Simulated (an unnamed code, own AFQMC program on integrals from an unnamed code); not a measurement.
# The vanadium atom (quartet): AFQMC on the coupled-cluster ladder, def2-TZVPP

Aim: compute the vanadium atom (quartet) with auxiliary-field quantum Monte Carlo on the same integrals as coupled cluster, and set the energies side by side.

Computed with the unnamed code, Gaussian basis, and an in-house AFQMC program on its integrals; all values are calculated. Level: def2-TZVPP, frozen cores.

Plan: Full CI; PBE (unrestricted); CCSD(T) on ROHF; r2SCAN (unrestricted); PBE0 (unrestricted); B3LYP (unrestricted); wB97M-V (unrestricted); B2PLYP (unrestricted); CCSDT(Q) on ROHF; CCSDTQ on ROHF; Phaseless AFQMC, CISD trial on ROHF; Phaseless AFQMC, single-determinant trial on ROHF; Free-projection AFQMC, CISD trial on ROHF; CCSD(T) on UHF; CCSDT(Q) on UHF; CCSDTQ on UHF; CCSD(T) on UHF; Phaseless AFQMC, CISD trial on UHF; Phaseless AFQMC, single-determinant trial on UHF; Free-projection AFQMC, CISD trial on UHF.

2 further runs of the same task are left out: 2 that didn't finish.

**1. The atom**

A free atom, in its lowest state of this spin that the program finds.

1 atom, charge 0, spin multiplicity 4.

**2. Full CI**

The input, in.yaml:

```yaml
crystal:
  periodic: [false, false, false]
  atoms:
    - {symbol: V, position_ang: [0.000000, 0.000000, 0.000000]}
basis:
  gaussian: {orbitals: def2-TZVPP}
magnetization: {spin_polarized: false, initial_magnetization: 3}
correlation: {method: fci, electrons: outside_noble_gas}
```

Launch:

```sh
$ dft run in.yaml --threads 2 --pin off --events-out ev --progress --plain --max-ram 34560MiB --backend cuda --devices 0, --max-vram 37GiB
```

Output, cut to the lines that bear on the results:

```text
Functional definition: HF
  name "HF"
  cite "Fock, Z. Phys. 61, 126 (1930) doi:10.1007/BF01340294"
  parent pbe
[...]
687 factors; integrals over basis functions are off by at most 4.4e-8 eV
[...]
mean field -25656.76171887 eV, -942.8686023908 hartree, gradient 1.3e-6 eV, S^2 3.750000; 13 other end points of the search recorded, 0 dependent functions left out
[...]
determinant -25656.76171887 eV, -942.8686023908 hartree, with singles and doubles -25658.78674282 eV, -942.9430206483 hartree
determinant -25656.44674696 eV, -942.8570273865 hartree, with singles and doubles -25658.63991085 eV, -942.9376246731 hartree
determinant -25654.15347564 eV, -942.7727512200 hartree, with singles and doubles -25656.53687492 eV, -942.8603395281 hartree
determinant -25653.46574252 eV, -942.7474774938 hartree, with singles and doubles -25656.08916235 eV, -942.8438863945 hartree
determinant -25656.76171887 eV, -942.8686023908 hartree, with singles and doubles -25658.77100723 eV, -942.9424423759 hartree
determinant -25656.44674696 eV, -942.8570273865 hartree, with singles and doubles -25658.64016407 eV, -942.9376339785 hartree
9 core orbitals not correlated: weight in the atoms' cores, before any rotation towards them, 1.000 or more for the frozen orbitals, at most 0.000 for the correlated occupied ones
reference -25656.76171887 eV, -942.8686023908 hartree; 4, 1 occupied and 51, 54 virtual orbitals, 687 factors
state -25658.86459059 eV, -942.9458815010 hartree
Total energy: -25658.86459059 eV, -942.9458815010 hartree
```

Run time: 50 s. Hardware: 1 × NVIDIA H100 80GB HBM3 with 2 threads of AMD EPYC 7R13 (Zen 3), shared host; peak host memory 1.2 GiB.

From the report: 2,345,314 determinants, symmetry B1g.

**3. PBE (unrestricted)**

The input, in.yaml:

```yaml
crystal:
  periodic: [false, false, false]
  atoms:
    - {symbol: V, position_ang: [0.000000, 0.000000, 0.000000]}
basis:
  gaussian: {orbitals: def2-TZVPP}
magnetization: {spin_polarized: true, initial_magnetization: 3}
hamiltonian: {xc: {name: PBE}}
output: {orbitals: {seedname: orbitals}}
```

Launch:

```sh
$ dft run in.yaml --threads 2 --pin off --events-out ev --progress --plain --max-ram 11520MiB --backend cpu
```

Output, cut to the lines that bear on the results:

```text
Functional definition: PBE
  name "PBE"
  cite "Perdew, Burke & Ernzerhof, Phys. Rev. Lett. 77, 3865 (1996) doi:10.1103/PhysRevLett.77.3865"
  parent pbe
[...]
440 factors; their error is unknown
[...]
mean field -25678.02596719 eV, -943.6500491030 hartree, gradient 4.2e-6 eV, S^2 4.336129; 7 other end points of the search recorded, 0 dependent functions left out
reference -25678.02599314 eV, -943.6500500569 hartree; 13, 10 occupied and 51, 54 virtual orbitals, 440 factors
Total energy: -25678.02599314 eV, -943.6500500569 hartree
```

Run time: 5.5 s. Hardware: 2 threads of AMD EPYC 7R13 (Zen 3), shared host; peak memory 0.74 GiB.

From the report: ⟨S²⟩ of the determinant 4.336 (pure quartet: 3.75). The determinant is far from a pure spin state, so its energy mixes those of several spin states (harmless only where they are near-degenerate, as at dissociation).

**4. CCSD(T) on ROHF**

The input, in.yaml:

```yaml
crystal:
  periodic: [false, false, false]
  atoms:
    - {symbol: V, position_ang: [0.000000, 0.000000, 0.000000]}
basis:
  gaussian: {orbitals: def2-TZVPP}
magnetization: {spin_polarized: false, initial_magnetization: 3}
correlation: {method: ccsd_t, electrons: outside_noble_gas, hamiltonian_folder: ham}
```

Launch:

```sh
$ dft run in.yaml --threads 2 --pin off --events-out ev --progress --plain --max-ram 34560MiB --backend cuda --devices 0, --max-vram 37GiB
```

Output, cut to the lines that bear on the results:

```text
Functional definition: HF
  name "HF"
  cite "Fock, Z. Phys. 61, 126 (1930) doi:10.1007/BF01340294"
  parent pbe
[...]
443 factors; integrals over basis functions are off by at most 1.0e-4 eV
[...]
mean field -25656.76171845 eV, -942.8686023755 hartree, gradient 3.1e-6 eV, S^2 3.750000; 14 other end points of the search recorded, 0 dependent functions left out
[...]
reference -25656.76171845 eV, -942.8686023755 hartree; 4, 1 occupied and 51, 54 virtual orbitals, 443 factors
second order -1.59148033 eV of doubles, -0.01293146 eV of singles
cycle   1  -2.00931934 eV  change    2.6e-7 eV  update   6.3e-6
cycle   2  -2.00931792 eV  change    1.4e-6 eV  update   5.9e-6
perturbative correction -0.06870259 eV, -0.0025247736 hartree
Total energy: -25658.83973896 eV, -942.9449682205 hartree
```

It took 7.5 s on 1 × NVIDIA H100 80GB HBM3 with 2 threads of AMD EPYC 7R13 (Zen 3), shared host; peak host memory 0.92 GiB.

From the report: correlation -2.0780 eV; T1 0.025; largest double amplitude 0.13.

This run also writes the integrals to the folder ham.

**5. r2SCAN (unrestricted)**

The input, in.yaml:

```yaml
crystal:
  periodic: [false, false, false]
  atoms:
    - {symbol: V, position_ang: [0.000000, 0.000000, 0.000000]}
basis:
  gaussian: {orbitals: def2-TZVPP}
magnetization: {spin_polarized: true, initial_magnetization: 3}
hamiltonian: {xc: {name: r2SCAN}}
```

Launch:

```sh
$ dft run in.yaml --threads 2 --pin off --events-out ev --progress --plain --max-ram 11520MiB --backend cpu
```

Output, cut to the lines that bear on the results:

```text
Functional definition: r2SCAN
  name "r2SCAN"
  cite "Furness, Kaplan, Ning, Perdew & Sun, J. Phys. Chem. Lett. 11, 8208 (2020) doi:10.1021/acs.jpclett.0c02405"
  cite "Furness, Kaplan, Ning, Perdew & Sun, J. Phys. Chem. Lett. 11, 9248 (2020) doi:10.1021/acs.jpclett.0c03077"
  parent r2scan
[...]
440 factors; their error is unknown
[...]
mean field -25683.60098227 eV, -943.8549271285 hartree, gradient 1.2e-5 eV, S^2 4.291124; 1 other end points of the search recorded, 0 dependent functions left out
reference -25683.60100481 eV, -943.8549279567 hartree; 13, 10 occupied and 51, 54 virtual orbitals, 440 factors
Total energy: -25683.60100481 eV, -943.8549279567 hartree
```

Wall time 8.5 s (2 threads of AMD EPYC 7R13 (Zen 3), shared host); peak memory 0.74 GiB.

From the report: ⟨S²⟩ of the determinant 4.291 (pure quartet: 3.75). The determinant is far from a pure spin state, so its energy mixes those of several spin states (harmless only where they are near-degenerate, as at dissociation).

**6. PBE0 (unrestricted)**

Changes to in.yaml since step 5:

```diff
@@ -7,2 +7,3 @@
 magnetization: {spin_polarized: true, initial_magnetization: 3}
-hamiltonian: {xc: {name: r2SCAN}}
+hamiltonian: {xc: {name: PBE0}}
+output: {orbitals: {seedname: orbitals}}
```

The command is unchanged.

Output, cut to the lines that bear on the results:

```text
Functional definition: PBE0
  name "PBE0"
  cite "Adamo & Barone, J. Chem. Phys. 110, 6158 (1999) doi:10.1063/1.478522"
  cite "Perdew, Burke & Ernzerhof, Phys. Rev. Lett. 77, 3865 (1996) doi:10.1103/PhysRevLett.77.3865"
  parent pbe
[...]
528 factors; their error is unknown
[...]
mean field -25678.86347429 eV, -943.6808269213 hartree, gradient 2.8e-6 eV, S^2 4.062444; 16 other end points of the search recorded, 0 dependent functions left out
reference -25678.86349353 eV, -943.6808276283 hartree; 13, 10 occupied and 51, 54 virtual orbitals, 528 factors
Total energy: -25678.86349353 eV, -943.6808276283 hartree
```

Wall time 8 s (2 threads of AMD EPYC 7R13 (Zen 3), shared host); peak memory 0.74 GiB.

From the report: ⟨S²⟩ of the determinant 4.062 (pure quartet: 3.75).

**7. B3LYP (unrestricted)**

Changes to in.yaml since step 6:

```diff
@@ -7,3 +7,2 @@
 magnetization: {spin_polarized: true, initial_magnetization: 3}
-hamiltonian: {xc: {name: PBE0}}
-output: {orbitals: {seedname: orbitals}}
+hamiltonian: {xc: {name: B3LYP}}
```

The command is unchanged.

Output, cut to the lines that bear on the results:

```text
Functional definition: B3LYP
  name "B3LYP"
  cite "Stephens, Devlin, Chabalowski & Frisch, J. Phys. Chem. 98, 11623 (1994) doi:10.1021/j100096a001"
  cite "Becke, Phys. Rev. A 38, 3098 (1988) doi:10.1103/PhysRevA.38.3098"
  cite "Lee, Yang & Parr, Phys. Rev. B 37, 785 (1988) doi:10.1103/PhysRevB.37.785"
  cite "Vosko, Wilk & Nusair, Can. J. Phys. 58, 1200 (1980) doi:10.1139/p80-159"
[...]
520 factors; their error is unknown
[...]
mean field -25685.19999938 eV, -943.9136899234 hartree, gradient 8.2e-6 eV, S^2 4.009044; 16 other end points of the search recorded, 0 dependent functions left out
reference -25685.20014334 eV, -943.9136952138 hartree; 13, 10 occupied and 51, 54 virtual orbitals, 520 factors
Total energy: -25685.20014334 eV, -943.9136952138 hartree
```

It took 11 s on 2 threads of AMD EPYC 7R13 (Zen 3), shared host; peak memory 0.74 GiB.

From the report: ⟨S²⟩ of the determinant 4.009 (pure quartet: 3.75).

**8. wB97M-V (unrestricted)**

Changes to in.yaml since step 7:

```diff
@@ -7,2 +7,3 @@
 magnetization: {spin_polarized: true, initial_magnetization: 3}
-hamiltonian: {xc: {name: B3LYP}}
+hamiltonian: {xc: {name: wB97M-V}}
+output: {orbitals: {seedname: orbitals}}
```

Launched as before.

Output, cut to the lines that bear on the results:

```text
Functional definition: wB97M-V
  name "wB97M-V"
  cite "Mardirossian & Head-Gordon, J. Chem. Phys. 144, 214110 (2016) doi:10.1063/1.4952647"
  cite "Becke, J. Chem. Phys. 107, 8554 (1997) doi:10.1063/1.475007"
  cite "Vydrov & Van Voorhis, J. Chem. Phys. 133, 244103 (2010) doi:10.1063/1.3521275"
  # Of w^i u^j: cxij and so on, Table III.
[...]
  gx(w, u) = 1 - cx + cx01*u + cx10*w
[...]
      + integral(e_c_pw_mod_opposite_spin*gos(b97_w_opposite, b97_u_opposite)) + vv10(b, c)
485 factors; their error is unknown
67 factors; integrals over basis functions are off by at most 2.0e-4 eV
[...]
mean field -25683.00900316 eV, -943.8331722973 hartree, gradient 6.1e-6 eV, S^2 3.828834; 8 other end points of the search recorded, 0 dependent functions left out
reference -25683.00903187 eV, -943.8331733523 hartree; 13, 10 occupied and 51, 54 virtual orbitals, 485 factors
Total energy: -25683.00903187 eV, -943.8331733523 hartree
```

It took 12 s on 2 threads of AMD EPYC 7R13 (Zen 3), shared host; peak memory 0.74 GiB.

From the report: ⟨S²⟩ of the determinant 3.829 (pure quartet: 3.75).

**9. B2PLYP (unrestricted)**

Changes to in.yaml since step 8:

```diff
@@ -7,3 +7,3 @@
 magnetization: {spin_polarized: true, initial_magnetization: 3}
-hamiltonian: {xc: {name: wB97M-V}}
-output: {orbitals: {seedname: orbitals}}
+hamiltonian: {xc: {name: B2PLYP}}
+correlation: {electrons: outside_noble_gas}
```

Same command.

Output, cut to the lines that bear on the results:

```text
Functional definition: B2PLYP
  name "B2PLYP"
  cite "Grimme, J. Chem. Phys. 124, 034108 (2006) doi:10.1063/1.2148954"
  cite "Becke, Phys. Rev. A 38, 3098 (1988) doi:10.1103/PhysRevA.38.3098"
  cite "Lee, Yang & Parr, Phys. Rev. B 37, 785 (1988) doi:10.1103/PhysRevB.37.785"
[...]
443 factors; integrals over basis functions are off by at most 1.0e-4 eV
[...]
mean field -25677.11147983 eV, -943.6164423126 hartree, gradient 5.6e-6 eV, S^2 3.755403; 8 other end points of the search recorded, 0 dependent functions left out
9 core orbitals not correlated: weight in the atoms' cores, before any rotation towards them, 1.000 or more for the frozen orbitals, at most 0.000 for the correlated occupied ones
reference -25677.11157025 eV, -943.6164456355 hartree; 4, 1 occupied and 51, 54 virtual orbitals, 443 factors
second order -2.06702760 eV of doubles, -0.00000000 eV of singles
Total energy: -25677.66966771 eV, -943.6369553385 hartree
```

Run time: 2.6 s. Hardware: 2 threads of AMD EPYC 7R13 (Zen 3), shared host; peak memory 0.74 GiB.

From the report: ⟨S²⟩ of the determinant 3.755 (pure quartet: 3.75).

**10. CCSDT(Q) on ROHF**

The input, in.yaml:

```yaml
crystal:
  periodic: [false, false, false]
  atoms:
    - {symbol: V, position_ang: [0.000000, 0.000000, 0.000000]}
basis:
  gaussian: {orbitals: def2-TZVPP}
magnetization: {spin_polarized: false, initial_magnetization: 3}
correlation: {method: ccsdt_q, electrons: outside_noble_gas}
```

Launch:

```sh
$ dft run in.yaml --threads 2 --pin off --events-out ev --progress --plain --max-ram 34560MiB --backend cuda --devices 0, --max-vram 37GiB
```

Output, cut to the lines that bear on the results:

```text
Functional definition: HF
  name "HF"
  cite "Fock, Z. Phys. 61, 126 (1930) doi:10.1007/BF01340294"
  parent pbe
[...]
687 factors; integrals over basis functions are off by at most 4.4e-8 eV
[...]
mean field -25656.76171887 eV, -942.8686023908 hartree, gradient 2.3e-6 eV, S^2 3.750000; 15 other end points of the search recorded, 0 dependent functions left out
[...]
reference -25656.76171887 eV, -942.8686023908 hartree; 4, 1 occupied and 51, 54 virtual orbitals, 687 factors
second order -1.59148157 eV of doubles, -0.01293147 eV of singles
cycle   1  -1.85383924 eV  change   -2.5e-1 eV  update   7.0e-2
[...]
cycle  26  -2.09983761 eV  change   -2.6e-7 eV  update   3.3e-7
perturbative correction -0.00231164 eV, -0.0000849513 hartree
Total energy: -25658.86386812 eV, -942.9458549508 hartree
```

Run time: 24 s. Hardware: 1 × NVIDIA H100 80GB HBM3 with 2 threads of AMD EPYC 7R13 (Zen 3), shared host; peak host memory 0.95 GiB.

From the report: correlation -2.1021 eV; T1 0.026; largest double amplitude 0.13.

**11. CCSDTQ on ROHF**

Changes to in.yaml since step 10:

```diff
@@ -7,2 +7,2 @@
 magnetization: {spin_polarized: false, initial_magnetization: 3}
-correlation: {method: ccsdt_q, electrons: outside_noble_gas}
+correlation: {method: ccsdtq, electrons: outside_noble_gas}
```

Same command.

Output, cut to the lines that bear on the results:

```text
Functional definition: HF
  name "HF"
  cite "Fock, Z. Phys. 61, 126 (1930) doi:10.1007/BF01340294"
  parent pbe
[...]
687 factors; integrals over basis functions are off by at most 4.4e-8 eV
[...]
mean field -25656.76171887 eV, -942.8686023908 hartree, gradient 2.3e-6 eV, S^2 3.750000; 15 other end points of the search recorded, 0 dependent functions left out
[...]
9 core orbitals not correlated: weight in the atoms' cores, before any rotation towards them, 1.000 or more for the frozen orbitals, at most 0.000 for the correlated occupied ones
reference -25656.76171887 eV, -942.8686023908 hartree; 4, 1 occupied and 51, 54 virtual orbitals, 687 factors
second order -1.59148157 eV of doubles, -0.01293147 eV of singles
cycle   1  -1.85383924 eV  change   -2.5e-1 eV  update   7.0e-2
[...]
cycle  31  -2.10291362 eV  change   -2.4e-7 eV  update   2.6e-7
Total energy: -25658.86463249 eV, -942.9458830408 hartree
```

Wall time 47 s (1 × NVIDIA H100 80GB HBM3 with 2 threads of AMD EPYC 7R13 (Zen 3), shared host); peak host memory 0.95 GiB.

From the report: correlation -2.1029 eV; T1 0.026; largest double amplitude 0.13.

**12. Phaseless AFQMC, CISD trial on ROHF**

It reads the integrals that the CCSD(T) run on this determinant wrote.

Launch:

```sh
$ afqmc ham --method phaseless --trial cisd --walkers 4000 --populations 20 --least-time 60 --time-step 0.005 --steps-per-block 50 --equilibration-blocks 80 --max-blocks 4000 --target-error 0.00014 --factor-cut 1e-05 --start spin_pure --seed 1486 --release-times 0.24,0.51,0.99,1.62,2.4 --release-step 0.03 --release-every 3 --taylor-order 6
```

Output:

```text
orbitals 55  electrons 4 1  factors 415 of 443
reference energy -942.86860238 Eh
CCSD correlation -0.07384109 Eh in 12 cycles, weight of the determinant in the CISD state 0.9138
energy of the start -942.942436 Eh
 block  time / (1/Eh)  mean weight  energy / Eh
     1     0.250  1.0000  -942.942497
     2     0.500  0.9999  -942.942858
     3     0.750  1.0000  -942.943221
     4     1.000  1.0000  -942.943492
     5     1.250  1.0001  -942.943704
     6     1.500  1.0002  -942.943855
     7     1.750  1.0001  -942.944035
     8     2.000  1.0000  -942.944156
     9     2.250  1.0000  -942.944312
    10     2.500  1.0001  -942.944503
    13     3.250  0.9999  -942.944717
    16     4.000  1.0000  -942.944920
    19     4.750  1.0000  -942.944940
    22     5.500  1.0000  -942.945207
    25     6.250  1.0001  -942.945360
    28     7.000  1.0000  -942.945455
    31     7.750  0.9998  -942.945294
    34     8.500  1.0000  -942.945272
    37     9.250  0.9997  -942.945171
    40    10.000  1.0002  -942.945159
    43    10.750  1.0001  -942.945328
    46    11.500  0.9996  -942.945534
    49    12.250  1.0001  -942.945086
    52    13.000  0.9997  -942.945277
    55    13.750  1.0000  -942.945472
    58    14.500  0.9995  -942.945206
    61    15.250  1.0003  -942.945511
    64    16.000  1.0002  -942.945251
    67    16.750  1.0002  -942.945338
    70    17.500  1.0000  -942.945554
    73    18.250  0.9997  -942.945094
    76    19.000  0.9997  -942.944821
    79    19.750  0.9998  -942.944946
    82    20.500  0.9999  -942.945055
    85    21.250  0.9999  -942.944839
    88    22.000  1.0001  -942.944768
    91    22.750  1.0003  -942.944903
    94    23.500  0.9999  -942.944699
    97    24.250  1.0000  -942.945054
   100    25.000  1.0004  -942.944606
   103    25.750  0.9999  -942.944870
   106    26.500  1.0002  -942.944916
   109    27.250  1.0002  -942.944867
   112    28.000  0.9996  -942.944713
   115    28.750  1.0001  -942.944515
   118    29.500  0.9996  -942.944783
   121    30.250  0.9996  -942.945305
   124    31.000  1.0002  -942.945198
   127    31.750  0.9998  -942.945166
   130    32.500  1.0002  -942.944716
error from the spread of 20 populations
released: time / (1/Eh)  energy / Eh  error  mean overlap
  0.24  -942.945066  0.000076  0.9988
  0.51  -942.945200  0.000108  0.9972
  0.99  -942.945458  0.000082  0.9940
  1.62  -942.945529  0.000136  0.9918
  2.40  -942.946262  0.000599  0.9959
energy -942.944879 +/- 0.000076 Eh
```

Energy -25658.8373 ± 0.0021 eV. Caveats: constraint bias not in the error.

**13. Phaseless AFQMC, single-determinant trial on ROHF**

It reads the integrals that the CCSD(T) run on this determinant wrote.

Launch:

```sh
$ afqmc ham --method phaseless --trial hf --walkers 4000 --populations 20 --least-time 40 --time-step 0.005 --steps-per-block 20 --equilibration-blocks 320 --max-blocks 4000 --target-error 0.0006999999999999999 --factor-cut 1e-05 --start spin_pure --seed 8826 --taylor-order 6
```

Output:

```text
orbitals 55  electrons 4 1  factors 415 of 443
reference energy -942.86860238 Eh
CCSD correlation -0.07384109 Eh in 12 cycles, weight of the determinant in the CISD state 0.9138
energy of the start -942.868603 Eh
 block  time / (1/Eh)  mean weight  energy / Eh
     1     0.100  1.0002  -942.883076
     2     0.200  1.0004  -942.892462
     3     0.300  1.0005  -942.898856
     4     0.400  1.0004  -942.904639
     5     0.500  1.0003  -942.908290
     6     0.600  1.0003  -942.911859
     7     0.700  1.0003  -942.913999
     8     0.800  1.0003  -942.916697
     9     0.900  1.0001  -942.918505
    10     1.000  1.0001  -942.920484
    11     1.100  1.0001  -942.921955
    21     2.100  1.0001  -942.931147
    31     3.100  1.0000  -942.935416
    41     4.100  1.0000  -942.940337
    51     5.100  1.0001  -942.940992
    61     6.100  0.9999  -942.942079
    71     7.100  0.9999  -942.943561
    81     8.100  0.9997  -942.945068
    91     9.100  0.9998  -942.941401
   101    10.100  0.9999  -942.941258
   111    11.100  1.0002  -942.942245
   121    12.100  1.0003  -942.946140
   131    13.100  1.0001  -942.943217
   141    14.100  1.0003  -942.943157
   151    15.100  0.9997  -942.940291
   161    16.100  1.0002  -942.940451
   171    17.100  0.9995  -942.945179
   181    18.100  1.0003  -942.944299
   191    19.100  1.0001  -942.940488
   201    20.100  1.0002  -942.939820
   211    21.100  0.9999  -942.939992
   221    22.100  0.9995  -942.938785
   231    23.100  0.9997  -942.939289
   241    24.100  0.9999  -942.938494
   251    25.100  0.9998  -942.939535
   261    26.100  1.0003  -942.939028
   271    27.100  1.0000  -942.940251
   281    28.100  0.9990  -942.940826
   291    29.100  1.0001  -942.939096
   301    30.100  1.0002  -942.939845
   311    31.100  1.0001  -942.940288
   321    32.100  1.0000  -942.937284
   331    33.100  1.0004  -942.939412
   341    34.100  0.9998  -942.940756
   351    35.100  1.0001  -942.938025
   361    36.100  0.9999  -942.939677
   371    37.100  0.9997  -942.940099
   381    38.100  1.0000  -942.941267
   391    39.100  0.9998  -942.937483
error from the spread of 20 populations
energy -942.939164 +/- 0.000575 Eh
```

Energy -25658.6818 ± 0.0156 eV. Caveats: constraint bias not in the error.

[end of part 1 of 2]
